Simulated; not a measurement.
# NbOF₃: one molecule under many settings, part 2 of 2

Gaussian basis; the settings change from run to run. The steps go on from the part before.

## Step 7: BLYP/x2c-TZVPPall

Set apart from the defaults: D3(BJ) dispersion, relativity set to none, high accuracy.

in.yaml reads:

```yaml
crystal:
  periodic: [false, false, false]
  atoms:
    - {symbol: O, position_ang: [0.515855, -0.924237, 1.316799]}
    - {symbol: Nb, position_ang: [0.011251, -0.017051, -0.004901]}
    - {symbol: F, position_ang: [-1.353745, 1.104467, 0.564612]}
    - {symbol: F, position_ang: [-0.591743, -1.196169, -1.305451]}
    - {symbol: F, position_ang: [1.468282, 0.959290, -0.612460]}
basis:
  gaussian: {orbitals: x2c-TZVPPall}
hamiltonian: {xc: {name: BLYP}, dispersion: d3bj, pseudopotentials: {relativity: none}}
accuracy: high
```

The run is started by

```console
> dft run in.yaml --threads 4 --pin off --events-out ev --progress --plain --max-ram 10444MiB
```

What it wrote:

```text
Functional definition: BLYP
  name "BLYP"
  cite "Becke, Phys. Rev. A 38, 3098 (1988) doi:10.1103/PhysRevA.38.3098"
  cite "Lee, Yang & Parr, Phys. Rev. B 37, 785 (1988) doi:10.1103/PhysRevB.37.785"
  parameter beta = 0.0042
  parameter a = 0.04918
  parameter b = 0.132
  parameter c = 0.2533
  parameter d = 0.349
  exchange = b88_x(beta = beta)
  correlation = lyp_c(a = a, b = b, c = c, d = d)
3297 factors; integrals over basis functions are off by at most 2.5e-8 eV
mean field evaluation 1: about -111345.8561 eV, gradient 1.0e2 eV
mean field evaluation 2: about -111091.7420 eV, gradient 3.6e2 eV
mean field evaluation 4: about -111355.5444 eV, gradient 6.3e1 eV
mean field evaluation 8: about -111361.7391 eV, gradient 4.4e-1 eV
mean field evaluation 16: about -111361.7402 eV, gradient 2.6e-4 eV
mean field -111361.74020937 eV, -4092.4684689956 hartree, gradient 2.4e-8 eV, S^2 0.000000; 0 other end points of the search recorded, 0 dependent functions left out
reference -111361.74026588 eV, -4092.4684710725 hartree; 38, 38 occupied and 165, 165 virtual orbitals, 3297 factors
WARN: the results are in doubt because the basis set is contracted for relativity, which is off
Total energy: -111361.92142304 eV, -4092.4751284753 hartree
In doubt: the basis set is contracted for relativity, which is off
```

It took 8.5 s on 4 threads of Arm Neoverse V1, shared host; peak memory 0.91 GiB.

## Step 8: HSE06/x2c-TZVPPall

Options: unrestricted orbitals.

Edit in.yaml of step 7 so:

```diff
@@ -10,3 +10,3 @@
   gaussian: {orbitals: x2c-TZVPPall}
-hamiltonian: {xc: {name: BLYP}, dispersion: d3bj, pseudopotentials: {relativity: none}}
-accuracy: high
+magnetization: {spin_polarized: true, initial_magnetization: 0}
+hamiltonian: {xc: {name: HSE06}}
```

Same command.

What it wrote:

```text
Functional definition: HSE06
  name "HSE06"
  cite "Heyd, Scuseria & Ernzerhof, J. Chem. Phys. 118, 8207 (2003) doi:10.1063/1.1564060"
  cite "Krukau, Vydrov, Izmaylov & Scuseria, J. Chem. Phys. 125, 224106 (2006) doi:10.1063/1.2404663"
  cite "Heyd & Scuseria, J. Chem. Phys. 120, 7274 (2004) doi:10.1063/1.1668634"
  cite "Ernzerhof & Perdew, J. Chem. Phys. 109, 3313 (1998) doi:10.1063/1.476928"
  cite "Perdew, Burke & Ernzerhof, Phys. Rev. Lett. 77, 3865 (1996) doi:10.1103/PhysRevLett.77.3865"
  parent pbe
  parameter a = 0.25
  parameter omega = 0.11/bohr
  # The whole range is PBE's own exchange, as in plane waves. The composition of these papers is wPBEh.
  exchange = pbe_x - a*pbe_x_sr(omega) + a*exact_x_sr(omega)
  correlation = pbe_c
1278 factors; their error is unknown
77 factors; integrals over basis functions are off by at most 7.9e-6 eV
mean field evaluation 1: about -114121.4593 eV, gradient 6.4e1 eV
mean field evaluation 2: about -113948.7520 eV, gradient 2.2e2 eV
mean field evaluation 4: about -114131.9889 eV, gradient 2.6e1 eV
mean field evaluation 8: about -114134.1734 eV, gradient 5.8e-2 eV
mean field evaluation 16: about -114134.4809 eV, gradient 5.6e-5 eV
mean field -114134.48087440 eV, -4194.3648090044 hartree, gradient 5.6e-5 eV, S^2 0.000000; 0 other end points of the search recorded, 0 dependent functions left out
reference -114134.48095235 eV, -4194.3648118692 hartree; 38, 38 occupied and 165, 165 virtual orbitals, 1278 factors
Total energy: -114134.48095235 eV, -4194.3648118692 hartree
Relativity: scalar
```

Run time: 6 s. Hardware: 4 threads of Arm Neoverse V1, shared host; peak memory 0.85 GiB.

⟨S²⟩ 0.000.

## Step 9: PBEsol/def2-SVP

Set apart from the defaults: multiplicity 3, atoms shaken by 0.08 Å.

in.yaml reads:

```yaml
crystal:
  periodic: [false, false, false]
  atoms:
    - {symbol: O, position_ang: [0.601288, -1.002010, 1.351945]}
    - {symbol: Nb, position_ang: [0.042382, -0.146505, 0.036365]}
    - {symbol: F, position_ang: [-1.310964, 1.062326, 0.447116]}
    - {symbol: F, position_ang: [-0.658355, -1.211268, -1.367702]}
    - {symbol: F, position_ang: [1.442672, 0.930254, -0.633956]}
basis:
  gaussian: {orbitals: def2-SVP}
magnetization: {spin_polarized: true, initial_magnetization: 2}
hamiltonian: {xc: {name: PBEsol}}
output: {forces: true}
```

The command is unchanged.

What it wrote:

```text
Functional definition: PBEsol
  name "PBEsol"
  cite "Perdew et al., Phys. Rev. Lett. 100, 136406 (2008) doi:10.1103/PhysRevLett.100.136406"
  cite "Perdew, Burke & Ernzerhof, Phys. Rev. Lett. 77, 3865 (1996) doi:10.1103/PhysRevLett.77.3865"
  parent pbesol
  exchange = pbesol_x
  correlation = pbesol_c
864 factors; their error is unknown
mean field evaluation 1: about -11692.4848 eV, gradient 4.6e1 eV
mean field evaluation 2: about -11578.1661 eV, gradient 1.6e2 eV
mean field evaluation 4: about -11692.9788 eV, gradient 4.3e1 eV
mean field evaluation 8: about -11699.6130 eV, gradient 9.7e0 eV
mean field evaluation 16: about -11700.0333 eV, gradient 1.9e-1 eV
mean field evaluation 32: about -11699.9946 eV, gradient 4.4e-5 eV
mean field evaluation 64: about -11697.5854 eV, gradient 1.2e1 eV
mean field evaluation 96: about -11699.9713 eV, gradient 1.9e0 eV
mean field evaluation 128: about -11699.8731 eV, gradient 3.8e0 eV
mean field evaluation 160: about -11699.9930 eV, gradient 8.6e-2 eV
mean field evaluation 192: about -11699.9185 eV, gradient 2.1e-6 eV
mean field -11699.99458972 eV, -429.9668706311 hartree, gradient 2.9e-8 eV, S^2 2.002702; 10 other end points of the search recorded, 0 dependent functions left out
the calculation of the forces begins
reference -11699.99466209 eV, -429.9668732905 hartree; 25, 23 occupied and 62, 64 virtual orbitals, 864 factors
Total energy: -11699.99466209 eV, -429.9668732905 hartree
Atom 0 at     0.601288    -1.002010     1.351945 Å, force     2.587296    -3.114097     5.092362 eV/Å
Atom 1 at     0.042382    -0.146505     0.036365 Å, force    -2.303162     0.954421    -4.571253 eV/Å
Atom 2 at    -1.310964     1.062326     0.447116 Å, force    -1.079724     1.281029     0.100530 eV/Å
Atom 3 at    -0.658355    -1.211268    -1.367702 Å, force    -0.133400     0.063069    -0.326152 eV/Å
Atom 4 at     1.442672     0.930254    -0.633956 Å, force     0.928990     0.815578    -0.295487 eV/Å
Dipole moment:     0.033246    -0.094878     0.174005 e Å
```

Wall time 19 s (4 threads of Arm Neoverse V1, shared host).

Largest force 6.506 eV/Å, dipole 0.97 D, ⟨S²⟩ 2.003.

## Step 10: B3LYP/def2-mTZVP

This run has D3(BJ) with three-body dispersion, high accuracy.

in.yaml reads:

```yaml
crystal:
  periodic: [false, false, false]
  atoms:
    - {symbol: O, position_ang: [0.515855, -0.924237, 1.316799]}
    - {symbol: Nb, position_ang: [0.011251, -0.017051, -0.004901]}
    - {symbol: F, position_ang: [-1.353745, 1.104467, 0.564612]}
    - {symbol: F, position_ang: [-0.591743, -1.196169, -1.305451]}
    - {symbol: F, position_ang: [1.468282, 0.959290, -0.612460]}
basis:
  gaussian: {orbitals: def2-mTZVP}
hamiltonian: {xc: {name: B3LYP}, dispersion: d3bjatm}
accuracy: high
output: {forces: true}
```

Launched as before.

What it wrote:

```text
Functional definition: B3LYP
  name "B3LYP"
  cite "Stephens, Devlin, Chabalowski & Frisch, J. Phys. Chem. 98, 11623 (1994) doi:10.1021/j100096a001"
  cite "Becke, Phys. Rev. A 38, 3098 (1988) doi:10.1103/PhysRevA.38.3098"
  cite "Lee, Yang & Parr, Phys. Rev. B 37, 785 (1988) doi:10.1103/PhysRevB.37.785"
  cite "Vosko, Wilk & Nusair, Can. J. Phys. 58, 1200 (1980) doi:10.1139/p80-159"
  parameter a0 = 0.2
  parameter ax = 0.72
  parameter ac = 0.81
  exchange = (1 - a0 - ax)*slater_x + ax*b88_x + a0*exact_x
  correlation = (1 - ac)*vwn_rpa_c + ac*lyp_c
2178 factors; integrals over basis functions are off by at most 3.8e-9 eV
mean field evaluation 1: about -11743.8341 eV, gradient 1.0e2 eV
mean field evaluation 2: about -11550.9051 eV, gradient 3.1e2 eV
mean field evaluation 4: about -11756.3881 eV, gradient 4.6e1 eV
mean field evaluation 8: about -11759.7793 eV, gradient 9.1e-1 eV
mean field evaluation 16: about -11759.8731 eV, gradient 5.2e-5 eV
mean field -11759.87314244 eV, -432.1673668565 hartree, gradient 9.7e-8 eV, S^2 0.000000; 0 other end points of the search recorded, 0 dependent functions left out
the calculation of the forces begins
reference -11759.87319029 eV, -432.1673686147 hartree; 24, 24 occupied and 90, 90 virtual orbitals, 2178 factors
Total energy: -11760.02440728 eV, -432.1729257365 hartree
Atom 0 at     0.515855    -0.924237     1.316799 Å, force     0.415603    -0.747176     1.088524 eV/Å
Atom 1 at     0.011251    -0.017051    -0.004901 Å, force    -0.192660     0.345898    -0.504046 eV/Å
Atom 2 at    -1.353745     1.104467     0.564612 Å, force    -0.659410     0.532921     0.302527 eV/Å
Atom 3 at    -0.591743    -1.196169    -1.305451 Å, force    -0.286356    -0.593716    -0.613144 eV/Å
Atom 4 at     1.468282     0.959290    -0.612460 Å, force     0.722822     0.462073    -0.273861 eV/Å
Dipole moment:    -0.065716     0.118116    -0.172058 e Å
```

Run time: 4.8 s. Hardware: 4 threads of Arm Neoverse V1, shared host.

Largest force 1.384 eV/Å, dipole 1.05 D.

## Step 11: All runs side by side

```
               level  charge  multiplicity               geometry  functions  energy (eV)    time
      wB97/def2-TZVP       0             1                relaxed        164   -11758.295   3.8 s
        RPA/def2-SVP       0             1                relaxed         87   -11716.762  0.65 s
  B2GP-PLYP/def2-SVP       0             1  relaxed, point charge         87   -11733.576   1.6 s
CAM-B3LYP/def2-TZVPD       0             1                relaxed        200   -11764.910    12 s
   r2SCANh/def2-SVPD       1             2                relaxed        126   -11730.531    96 s
   BLYP/x2c-TZVPPall       0             1                relaxed        203  -111361.921   8.5 s
  HSE06/x2c-TZVPPall       0             1                relaxed        203  -114134.481     6 s
     PBEsol/def2-SVP       0             3                 shaken         87   -11699.995    19 s
    B3LYP/def2-mTZVP       0             1                relaxed        114   -11760.024   4.8 s
```

## Step 12: Summary of results

What follows sums up all 2 parts.

```
                                         quantity                    value
                                             runs                        9
                                         quickest     RPA/def2-SVP, 0.65 s
                                          slowest  r2SCANh/def2-SVPD, 96 s
spread of total energies, same state and geometry              102417.7 eV
                  dipole, same state and geometry           1.05 to 1.28 D
```

In words: Run time spans a factor of 147, from RPA/def2-SVP to r2SCANh/def2-SVPD. The jobs differ in tasks and options as well as level. The totals spread over 102418 eV; they can't be compared across methods or bases. At the PBE0-D4/def2-TZVP geometry and in the same state, runs without warnings or point charges leave forces up to 1.38 eV/Å (B3LYP/def2-mTZVP). At that geometry and state the dipole changes by 22 % between the lowest and highest value.
